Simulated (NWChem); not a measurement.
# PBE0/def2-SVP run of CuF (fluorocopper)

We compute energy and forces of CuF (fluorocopper). 

The calculation is run with NWChem 7.3.0.

8 further runs of the same task are left out: 2 that didn't finish, 6 set aside as unsound or not needed. Runs told in other sessions of the task aren't counted.

**The experiment to reproduce.**

NIST CCCBDB quotes, for the gas: dipole moment 5.77 D.

How close the calculation comes is told below.

### Step 1. The system as given

CuF: 2 atoms, total charge 0, spin state singlet. SMILES: `[F][Cu]`. The coordinates come from a PBE0-D4/def2-TZVP relaxation.

Bond lengths: F1–Cu2 1.765 Å.

### Step 2. Energy and forces at PBE0/def2-SVP

Input file cuf.nw:

```
start cuf
title "CuF"
memory total 2200 mb

geometry units angstroms noautosym nocenter noautoz
 F     0.751010   -0.268940    0.377080
 Cu   -0.751010    0.268940   -0.377080
end

basis "ao basis" spherical bse
 * library def2-SVP
end

dft
 xc pbe0
 grid xfine
 convergence energy 1e-08
 iterations 100
 mulliken
end

task dft gradient
```

The run is started by

```
$ nwchem cuf.nw > cuf.out
```

Output:

```text
[...]
          Wavefunction type:  closed shell.
          No. of atoms     :     2
          No. of electrons :    38
[...]
          Charge           :     0
          Spin multiplicity:     1
[...]
          AO basis - number of functions:    45
[...]
              XC Information
              --------------
                         PBE0 Method XC Functional
                     Hartree-Fock (Exact) Exchange  0.250
          PerdewBurkeErnzerhof Exchange Functional  0.750
            Perdew 1991 LDA Correlation Functional  1.000 local
           PerdewBurkeErnz. Correlation Functional  1.000 non-local
[...]
 d= 0,ls=0.0,diis     1  -1739.5033506080 -1.82D+03  5.92D-02  2.05D+00     0.7
[...]
 d= 0,ls=0.0,diis    12  -1739.6845798453 -3.63D-09  4.60D-07  2.03D-10     5.2
         Total DFT energy =    -1739.684579845279
      One electron energy =    -2584.024948297425
           Coulomb energy =      843.477060090278
    Exchange-Corr. energy =      -77.402642242258
 Nuclear repulsion energy =       78.265950604125
[...]
      Total Density - Mulliken Population Analysis
     ---------------------------------------------
    Atom       Charge   Shell Charges
 -----------   ------   -------------------------------------------------------
    1 F    9     9.51   1.99  1.11  0.85  3.30  2.25  0.00
    2 Cu  29    28.49   2.00  2.00  2.00  0.54 -0.05  6.00  6.00  0.19  7.89  1.93  0.00
[...]
  wavefunction    = closed shell
                         DFT ENERGY GRADIENTS
    atom               coordinates                        gradient
                 x          y          z           x          y          z
   1 F       1.419203  -0.508223   0.712578    0.004770  -0.001708   0.002395
   2 Cu     -1.419203   0.508223  -0.712578   -0.004770   0.001708  -0.002395
[...]
```

Wall time 6.6 s (1 thread of Intel Xeon 6975P-C (Granite Rapids), shared host); peak memory 0.12 GiB.

### Step 3. Outcome

At PBE0/def2-SVP:

| quantity | value |
| --- | --- |
| total energy | -1739.68458 Eh |
| dipole moment | 5.23 D |
| HOMO energy | -6.67 eV |
| LUMO energy | -2.46 eV |
| HOMO–LUMO gap | 4.21 eV |
| largest force on an atom | 0.288 eV/Å |

**Reading.** The largest force is 0.29 eV/Å: the shape isn't a stationary point for this species at this level. Experiment gives 5.77 D for the dipole moment (NIST CCCBDB), so the computed value is 0.54 D (9 %) too low.
